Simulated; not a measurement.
# Pt on Pt (111), part 2 of 4

This session takes Pt and sets out to compare the adsorption sites of Pt.

DFT PBE, scalar-relativistic, plane waves, PAW. The steps go on from the part before.

## 3. Pt put at a hollow (nearest Pt) site

File input.yaml:

```yaml
crystal:
  lattice:
    - [5.6145890043, 0.0, 0.0]
    - [-2.8072945021, 4.8623767095, 0.0]
    - [0.0, 0.0, 25.876439088]
  atoms:
    - { symbol: Pt, position: [0.3333333333, 0.1666666667, 0.3284841462] }
    - { symbol: Pt, position: [0.3333333333, 0.6666666667, 0.3284841462] }
    - { symbol: Pt, position: [0.8333333333, 0.1666666667, 0.3284841462] }
    - { symbol: Pt, position: [0.8333333333, 0.6666666667, 0.3284841462] }
    - { symbol: Pt, position: [0.6666666667, 0.3333333333, 0.4170645863] }
    - { symbol: Pt, position: [0.6666666667, 0.8333333333, 0.4170645863] }
    - { symbol: Pt, position: [0.1666666667, 0.3333333333, 0.4170645863] }
    - { symbol: Pt, position: [0.1666666667, 0.8333333333, 0.4170645863] }
    - { symbol: Pt, position: [0.0, 0.5, 0.5045505306] }
    - { symbol: Pt, position: [0.0, 0.0, 0.5045505306] }
    - { symbol: Pt, position: [0.5, 0.5, 0.5045505306] }
    - { symbol: Pt, position: [0.5, 0.0, 0.5045505306] }
    - { symbol: Pt, position: [0.3333333333, 0.6666666667, 0.5934217141] }
    - { symbol: Pt, position: [0.3333333333, 0.1666666667, 0.5934217141] }
    - { symbol: Pt, position: [0.8333333333, 0.6666666667, 0.5934217141] }
    - { symbol: Pt, position: [0.8333333333, 0.1666666667, 0.5934217141] }
    - { symbol: Pt, position: [0.0, 0.0, 0.6784411402] }
basis:
  ecutwfc: 420
kpoints:
  mp_grid: { grid: [6, 6, 1] }
hamiltonian:
  xc: pbe
scf:
  occupations: { method: gaussian, width: 0.1 }
output:
  forces: true
  eigenvalues: true
  write_density: true
  write_potential: true
  elf: true
  volumetric_format: npy
relax:
  adjacent_minimum: "off"
  f_tol: 0.03
  max_steps: 70
  constraints: [{ sites: [0, 1, 2, 3, 4, 5, 6, 7] }]
efield:
  axis: 3
  dipole_correction: true
```

Started as:

```bash
$ dft run input.yaml --threads 4 --pin off --max-ram 10240MiB --backend cpu --events-out ev --progress --plain --runs-dir out
```

Standard output:

```text
Warning: RAYON_NUM_THREADS=4 ignored (pool sized by the plan → 4); use --threads N
Engine: dft, aarch64-unknown-linux-gnu
Pseudopotentials: kind: paw
Pseudopotential: Pt, paw, valence charge 18, recommended cutoff 420 eV (normal), Pt.paw
Functional definition: PBE
  parameter kappa = 0.804
  parameter beta = 0.06672455060314922
  exchange = pbe_x(kappa = kappa, mu = beta*pi^2/3)
  correlation = pbe_c(beta = beta)
Crystal: 17 atoms, lattice volume = 706.433 Å³
Basis set: ecut = 420 eV, 13779 PW (Γ), exchange–correlation on 80×80×360 points (8 copies of the dense FFT grid, shifted against one another)
Bands: 184, of which v1, the nominal top of the filled ones, is band 153 counted from 1 (152 counted from 0)
Symmetry: 6 space group operations
Space group: P3m1 (ITA 156), of the structure as read, at distance tolerance 8.9e-5 Å
k-points: 7 of 36 (time reversal used)
Non-local potential: Pt, projectors of the file, l = 0: 3, l = 1: 2, l = 2: 2, l = 3: 1
PAW form: soft (Blöchl's): semilocal exchange-correlation on the pseudo side does not see the compensation charge
PAW one-centre angular grid: Pt, 590 points (default); XC on 64 Gauss nodes
Initial density: superposition of atomic densities (neutral atoms: chi_scale 0, normalization atom), corrected by the library's trained network
Initial wavefunctions: pseudopotential atomic-orbital guess
Functional: x = pbe(κ = 0.804, μ = 0.2195149727645171), c = pbe(β = 0.06672455060314922)
SCF iter   1: F=—  HF=-212884.777328 eV  |F-HF|=—  |Δ(HF+E_count)|=         —  Δρ=8.52e-3  dr2=4.18e0  ethr=1.77e-3  p=0.113 e·Å  D=2.90e-2 V/Å  ΔV_dip=-0.75 eV  dr2_dipole=8.75e-1  V_vac-E_F(+/−)=4.45/5.20 eV  ⟨swp⟩=7.3  Hψ=5176  notcnv=0  defer=64
efield: sawtooth ramp at fractional position 0.9535 (placed from the atoms, in the widest stretch of the axis that holds none; the zero of the levels goes with the place), width 0.1000; the density the first Hamiltonian is built on has a dipole p = 0.113 e·Å; the dipole correction subtracts the counter field D = 2.90e-2 V/Å, which shifts the + side's vacuum level by -0.75 eV against the − side's; the planar-averaged density in the ramp window peaks in size at 9.9e-6 e/Å³
preconditioner: auto → LDOS  [metal: Δε(μ)=0.012 eV  Ē_g=6.916 eV  σ=0.100 eV  W_gap=0.07  n_scr=162 (ndim 8)  ℏωp=18.2 eV  f_vac=0.566  D(μ)=32.10/eV (n_scr^D=304)  β→1.0]
SCF iter   2: F=—  HF=-212884.739270 eV  |F-HF|=—  |Δ(HF+E_count)|=   3.81e-2  Δρ=3.80e-3  dr2=4.10e-1  ethr=1.37e-3  p=0.162 e·Å  D=4.14e-2 V/Å  ΔV_dip=-1.07 eV  dr2_dipole=7.74e-2  V_vac-E_F(+/−)=4.58/5.65 eV  ⟨swp⟩=2.0  Hψ=1503  notcnv=0  defer=109
SCF iter   3: F=—  HF=-212884.743360 eV  |F-HF|=—  |Δ(HF+E_count)|=   4.09e-3  Δρ=2.19e-3  dr2=1.50e-1  ethr=1.34e-4  p=0.148 e·Å  D=3.80e-2 V/Å  ΔV_dip=-0.98 eV  dr2_dipole=6.60e-3  V_vac-E_F(+/−)=4.59/5.58 eV  ⟨swp⟩=2.0  Hψ=1766  notcnv=0  defer=114
SCF iter   4: F=—  HF=-212884.731163 eV  |F-HF|=—  |Δ(HF+E_count)|=   1.22e-2  Δρ=8.25e-4  dr2=1.11e-2  ethr=4.90e-5  p=0.161 e·Å  D=4.13e-2 V/Å  ΔV_dip=-1.07 eV  dr2_dipole=2.85e-4  V_vac-E_F(+/−)=4.62/5.68 eV  ⟨swp⟩=2.0  Hψ=1723  notcnv=0  defer=114
SCF iter   5: F=—  HF=-212884.730271 eV  |F-HF|=—  |Δ(HF+E_count)|=   8.92e-4  Δρ=3.87e-4  dr2=4.27e-3  ethr=3.62e-6  p=0.158 e·Å  D=4.06e-2 V/Å  ΔV_dip=-1.05 eV  dr2_dipole=2.84e-4  V_vac-E_F(+/−)=4.62/5.67 eV  ⟨swp⟩=2.4  Hψ=2034  notcnv=0  defer=109
SCF iter   6: F=—  HF=-212884.730254 eV  |F-HF|=—  |Δ(HF+E_count)|=   1.71e-5  Δρ=2.08e-4  dr2=1.53e-3  ethr=1.40e-6  p=0.158 e·Å  D=4.05e-2 V/Å  ΔV_dip=-1.05 eV  dr2_dipole=4.19e-5  V_vac-E_F(+/−)=4.62/5.67 eV  ⟨swp⟩=1.0  Hψ=1151  notcnv=0  defer=109
SCF iter   7: F=—  HF=-212884.730245 eV  |F-HF|=—  |Δ(HF+E_count)|=   9.48e-6  Δρ=8.33e-5  dr2=1.39e-4  ethr=4.99e-7  p=0.159 e·Å  D=4.06e-2 V/Å  ΔV_dip=-1.05 eV  dr2_dipole=2.94e-6  V_vac-E_F(+/−)=4.62/5.67 eV  ⟨swp⟩=1.1  Hψ=1170  notcnv=0  defer=109
SCF iter   8: F=—  HF=-212884.730264 eV  |F-HF|=—  |Δ(HF+E_count)|=   1.89e-5  Δρ=3.49e-5  dr2=4.33e-5  ethr=4.56e-8  p=0.159 e·Å  D=4.07e-2 V/Å  ΔV_dip=-1.05 eV  dr2_dipole=7.70e-7  V_vac-E_F(+/−)=4.62/5.67 eV  ⟨swp⟩=2.0  Hψ=1710  notcnv=0  defer=109
SCF iter   9: F=-212884.730259 eV  HF=-212884.730264 eV  |F-HF|=4.46e-6  |Δ(HF+E_count)|=   2.67e-7  Δρ=2.11e-5  dr2=6.67e-6  ethr=7.35e-9  p=0.159 e·Å  D=4.06e-2 V/Å  ΔV_dip=-1.05 eV  dr2_dipole=1.71e-9  V_vac-E_F(+/−)=4.62/5.67 eV  ⟨swp⟩=22.3  Hψ=12741  notcnv=0
SCF 1 converged in 9 iterations: F = -212884.730259 eV  dr2 = 6.67e-6
  Residual-converged pass: ⟨swp⟩=1.0  Hψ=1316  notcnv=0  max |occ|·‖R‖ = 7.1e-9 eV (tolerance 1.0e-8 eV)  dr2=6.67e-6  dr2_onsite=1.93e-7  max |Δocc| = 7.1e-11
relax step   1: F+E_penalty+E_count = -212884.73025937 eV  Δ(F+E_penalty+E_count) = +0.000e0 eV  max|allowed force component| = 1.962e0 eV/Å  Δτ_max = 0.0000 Å  (9 SCF iters, dr2 threshold 2.25e-5 eV, accepted)
[... 13 lines left out ...]
relax step   2: F+E_penalty+E_count = -212884.93085522 eV  Δ(F+E_penalty+E_count) = -2.006e-1 eV  max|allowed force component| = 7.327e-1 eV/Å  Δτ_max = 0.1949 Å  (8 SCF iters, dr2 threshold 1.00e-4 eV, accepted)
[... 10 lines left out ...]
relax step   3: F+E_penalty+E_count = -212884.95291676 eV  Δ(F+E_penalty+E_count) = -2.206e-2 eV  max|allowed force component| = 4.944e-2 eV/Å  Δτ_max = 0.0299 Å  (7 SCF iters, dr2 threshold 3.36e-5 eV, accepted)
[... 11 lines left out ...]
relax step   4: F+E_penalty+E_count = -212884.95343904 eV  Δ(F+E_penalty+E_count) = -5.223e-4 eV  max|allowed force component| = 4.810e-3 eV/Å  Δτ_max = 0.0049 Å  (8 SCF iters, accepted)
WARN: The output density's exchange-correlation potential varies sharply where the density is thin. Do not read a vacuum level from v_tot or v_xc, or from such a field of the output density. On a cell that repeats whose density bears no net charge and no dipole along the vacuum's axis use v_es (v_loc + v_h of the components); under efield.dipole_correction with no amplitude use v_es + v_field, which holds any external_charges[].barrier, or the levels of the report's work_function block, which leave it out; under a non-zero efield.amplitude the vacuum is tilted and has no level; on a cell that repeats and bears such a dipole with no correction it is tilted too, and efield.dipole_correction with no amplitude gives each side of its ramp a level where efield: is served; in a cell that repeats whose density bears a net charge (total_charge, or a fill off its count) it is curved and has none; of a slab under crystal.periodic whose density bears no net charge use v_es, which has a level on each side, short of where the two are joined; of another it falls or rises all the way out and has none; of a slab beside external_charges read slab_vacuum_level instead, which it has where they leave it neutral. The grid or the basis barely resolves most such structure, and the values can differ between equally converged runs; as a rule a tighter scf.convergence.dr2_threshold does not remove it. Where the density itself ripples (under the LDA too) a higher basis.ecutwfc lessens it. The files hold the spikes' plane waves up to the density's cutoff. Files: v_tot_of_output_density and the like, and their columns of v_z.tsv (output.write_potential); v_xc_of_output_density and the like, and their columns of v_comp_z.tsv (output.write_potential_components). Measured: with its Gaussian average of σ = 0.25 Å subtracted twice, the exchange-correlation potential is over 0.1 eV at 195 of the grid points where the equally averaged density (valence and model cores) is under 1e-3 e/Å³, and 0.243 eV at the most among them, at an averaged density of 9.8e-4 e/Å³. The input density's (outcome.potential() and, of a run that writes arrays, v_tot and v_xc) is over 0.1 eV, so measured, at 213 points of its own thin density, 0.243 eV at the most. See output.write_potential in the manual, Limitations
SCF converged after 8 iterations
Free energy (F): -212884.953439 eV
Harris-Foulkes:  -212884.953439 eV  (|F-HF|=1.09e-8)
Internal energy: -212884.786436 eV  (E = F + TS)
E sigma→0 (E₀):  -212884.869938 eV
Entropy (-TS):   -0.167003 eV (-9.824 meV/atom)
Fermi energy:    5.178057 eV
Dipole field:    D = 0.044110 V/Å  (p = 0.172204 e·Å, saw-weighted, corrected)
Work function:   Φ+ = 4.5227 eV   Φ− = 5.6641 eV
Levels:          The Fermi level and band energies are counted from a zero that moves with the ramp; work functions are not
--- Per-component energies (eV) ---
  E_band       = -7620.092998
  E_kinetic    = 10817.587819
  E_local      = -548026.298232  (includes V_loc(G=0)·N_el)
  E_nonlocal   = 3403.306320
  E_hartree    = 268103.903328
  E_xc         = -4435.181240
  E_vxc        = -5127.081129  (∫ρ·V_xc dr)
  E_paw        = -160718.833611  (= ΣΔE_a)
  E_vpaw       = -4905.964018  (= ΣTr[D̂ρ^β])
  E_aug_tail   = 0.003457  (compensation charges beyond the density's cutoff)
  E_efield     = 0.003798  (sawtooth field / dipole correction)
  E_vefield    = 10.462873  (∫n·V_field dr)
  E_ewald      = 217970.721927
  E_smearing   = -0.167003  (= −TS)
  E_closure    = -0.000000  (closes the sum)
  Σ components = -212884.953439   (vs F -212884.953439, Δ=0.00e0)
--- Forces (eV/Å), atoms counted from 1 ---
  atom   1  Pt     0.02098307     0.01211458    -0.12496445
  atom   2  Pt     0.00000000     0.00000000    -0.03316884
  atom   3  Pt    -0.02098307     0.01211458    -0.12496445
  atom   4  Pt    -0.00000000    -0.02422917    -0.12496445
  atom   5  Pt     0.00000000     0.00000000     0.20284170
  atom   6  Pt    -0.03294638    -0.01902160     0.06979134
  atom   7  Pt     0.00000000     0.03804320     0.06979134
  atom   8  Pt     0.03294638    -0.01902160     0.06979134
  atom   9  Pt    -0.00019536    -0.00011279    -0.00173997
  atom  10  Pt     0.00000000     0.00000000    -0.00213724
  atom  11  Pt     0.00019536    -0.00011279    -0.00173997
  atom  12  Pt     0.00000000     0.00022559    -0.00173997
  atom  13  Pt     0.00000000    -0.00000000     0.00045885
  atom  14  Pt     0.00416599     0.00240524     0.00243454
  atom  15  Pt    -0.00000000    -0.00481047     0.00243454
  atom  16  Pt    -0.00416599     0.00240524     0.00243454
  atom  17  Pt    -0.00000000    -0.00000000    -0.00451342
  max |Σ_I F_I| component: 4.54e-5 eV/Å
--- Band table (eV; the first three rows and the last of 7) ---
  k-point 0: bands = ["-93.2386", "-93.2063", "-93.1919", "-93.1919", "-93.1505", "-93.1371", "-93.1371", "-93.1157", "-93.0982", "-93.0842", "-93.0842", "-92.7258", "-92.7121", "-92.6869", "-92.6747", "-92.6747", "-91.8809", "-47.6388", "-47.6034", "-47.6034", "-47.5958", "-47.5828", "-47.5828", "-47.5577", "-47.5437", "-47.4745", "-47.4745", "-47.4294", "-47.3872", "-47.3872", "-47.3748", "-47.3565", "-47.3565", "-47.3485", "-47.3284", "-47.3284", "-47.3183", "-47.3183", "-47.3044", "-47.3007", "-47.3007", "-47.2822", "-47.2584", "-47.2584", "-47.2218", "-47.2218", "-47.2209", "-47.1643", "-47.1630", "-47.1630", "-47.1541", "-47.1068", "-47.1068", "-46.9815", "-46.9815", "-46.9446", "-46.9446", "-46.9284", "-46.8603", "-46.8603", "-46.7332", "-46.7273", "-46.6845", "-46.6655", "-46.6655", "-46.3249", "-46.0615", "-46.0615", "-4.1649", "-2.9479", "-1.9401", "-1.6107", "-1.4167", "-1.4167", "-1.3821", "-1.2894", "-1.2142", "-1.2142", "-0.8559", "-0.7843", "-0.7843", "-0.7438", "-0.6722", "-0.6722", "-0.4441", "-0.4441", "-0.4326", "0.1755", "0.2816", "0.2816", "0.9513", "1.0971", "1.0971", "1.3891", "1.4773", "1.4865", "1.4865", "1.5509", "1.6227", "1.6227", "1.7507", "1.7507", "1.7796", "1.7796", "1.9111", "1.9897", "1.9897", "2.0643", "2.1244", "2.1244", "2.2714", "2.2714", "2.5142", "2.5649", "2.5649", "2.9102", "2.9334", "3.0257", "3.0257", "3.3448", "3.3448", "3.3962", "3.6172", "3.6172", "3.6178", "3.7396", "3.7396", "3.9968", "3.9968", "4.1279", "4.3734", "4.3734", "4.5351", "4.5351", "4.5821", "4.8010", "4.8010", "4.9831", "4.9831", "4.9968", "5.0081", "5.1341", "5.1341", "5.2397", "5.2397", "5.2436", "5.2708", "5.2708", "5.3984", "5.4180", "5.4448", "5.4448", "5.4810", "5.5624", "5.5624", "5.7289", "5.7289", "5.7387", "6.1568", "6.2001", "6.2001", "7.4442", "7.5077", "7.5077", "7.5478", "7.8213", "7.8235", "7.8235", "8.1354", "8.1358", "8.1358", "9.8571", "10.0231", "10.0231", "10.5508", "10.7062", "10.9683", "11.0208", "11.0208", "11.0979", "11.4647", "11.4693", "11.4693", "12.2528"]
[... 3 lines left out ...]
--- Relaxed structure (4 steps of the walk, 4 accepted, 0 SCFs on fresh bases) ---
  F+E_penalty+E_count = -212884.95343904 eV   max|allowed force component| = 4.810e-3 eV/Å
  atoms:
    - { symbol: Pt, position: [0.3333333333333333, 0.16666666666666669, 0.32848414620000005] }
    - { symbol: Pt, position: [0.3333333333333333, 0.6666666666666669, 0.32848414620000005] }
    - { symbol: Pt, position: [0.8333333333333335, 0.16666666666666666, 0.32848414620000005] }
    - { symbol: Pt, position: [0.8333333333333335, 0.6666666666666669, 0.32848414620000005] }
    - { symbol: Pt, position: [0.6666666666666669, 0.33333333333333337, 0.41706458630000004] }
    - { symbol: Pt, position: [0.6666666666666667, 0.8333333333333334, 0.41706458630000004] }
    - { symbol: Pt, position: [0.1666666666666667, 0.3333333333333334, 0.41706458630000004] }
    - { symbol: Pt, position: [0.16666666666666663, 0.8333333333333334, 0.41706458630000004] }
    - { symbol: Pt, position: [-0.002186436177581713, 0.4989067819112092, 0.5052445926021072] }
    - { symbol: Pt, position: [-1.0884539456190712e-17, -1.6646942698368685e-17, 0.5041873695582213] }
    - { symbol: Pt, position: [0.5010932180887908, 0.49890678191120935, 0.5052445926021072] }
    - { symbol: Pt, position: [0.5010932180887909, 0.0021864361775816893, 0.5052445926021072] }
    - { symbol: Pt, position: [0.3333333333333333, 0.6666666666666669, 0.593242959451574] }
    - { symbol: Pt, position: [0.3383029773922599, 0.16915148869612998, 0.5943341115764645] }
    - { symbol: Pt, position: [0.8308485113038702, 0.6616970226077401, 0.5943341115764645] }
    - { symbol: Pt, position: [0.8308485113038703, 0.16915148869613, 0.5943341115764645] }
    - { symbol: Pt, position: [-1.0884539456190712e-17, -1.6646942698368685e-17, 0.6716112051889233] }
```

Wall time 4.2 min (4 threads of Arm Neoverse N1, shared host); peak memory 2.7 GiB.

The steps of the relaxation:

| step | energy from step 1 (eV/cell) | largest force component (eV/Å) |
| --- | --- | --- |
| 1 | 0.0000 | 1.9623 |
| 2 | -0.2006 | 0.7327 |
| 3 | -0.2227 | 0.0494 |
| 4 | -0.2232 | 0.0048 |

Step 1 is the start.

This gives work function 4.52 eV (top face), 5.66 eV (bottom face); dipole along +c 0.172 e·Å per cell.

Density in a lattice plane of the grid's cell (edges 5.61 and 25.88 Å, at 0.167 of the third edge), which holds Pt.

Values in e/Å³, 12 rows by 6 columns:
```
 0.00  0.00  0.00  0.00  0.00  0.00
 0.00  0.00  0.00  0.00  0.00  0.00
 0.01  0.01  0.00  0.00  0.00  0.00
 1.14  1.07  0.12  0.02  0.02  0.12
 0.80  0.83  9.98  1.13  1.11 10.03
 1.14  1.06  0.25  1.19  1.11  0.25
 1.08  1.15  0.25  1.11  1.16  0.25
 1.02  1.07 11.25  1.17  1.15 11.31
 0.01  0.01  0.02  0.01  0.01  0.02
 0.00  0.00  0.00  0.00  0.00  0.00
 0.00  0.00  0.00  0.00  0.00  0.00
 0.00  0.00  0.00  0.00  0.00  0.00
```
Columns run along the first of these edges and rows up along the second, over one cell in 6 and 12 even steps from the bottom left corner. Atoms in the plane (fractional): Pt at (0.33, 0.33), Pt at (0.83, 0.33), Pt at (0.34, 0.59), Pt at (0.83, 0.59).

ELF in the same plane.

Ten even steps from ' ' (0.00) to '@' (0.67):
```
            
            
            
            
            
------    --
====--::::--
++++@@++++@@
------------
++++--++++--
----::----..
====--====--
====@@====@@
====%%====%%
    ..    ..
            
            
            
            
            
```
Columns run along the first of these edges and rows up along the second, over one cell in 6 and 20 even steps from the bottom left corner. Atoms in the plane (fractional): Pt at (0.33, 0.33), Pt at (0.83, 0.33), Pt at (0.34, 0.59), Pt at (0.83, 0.59).

Both are smooth fields of the valence electrons: close to the nuclei they are not physical.

[end of part 2 of 4]
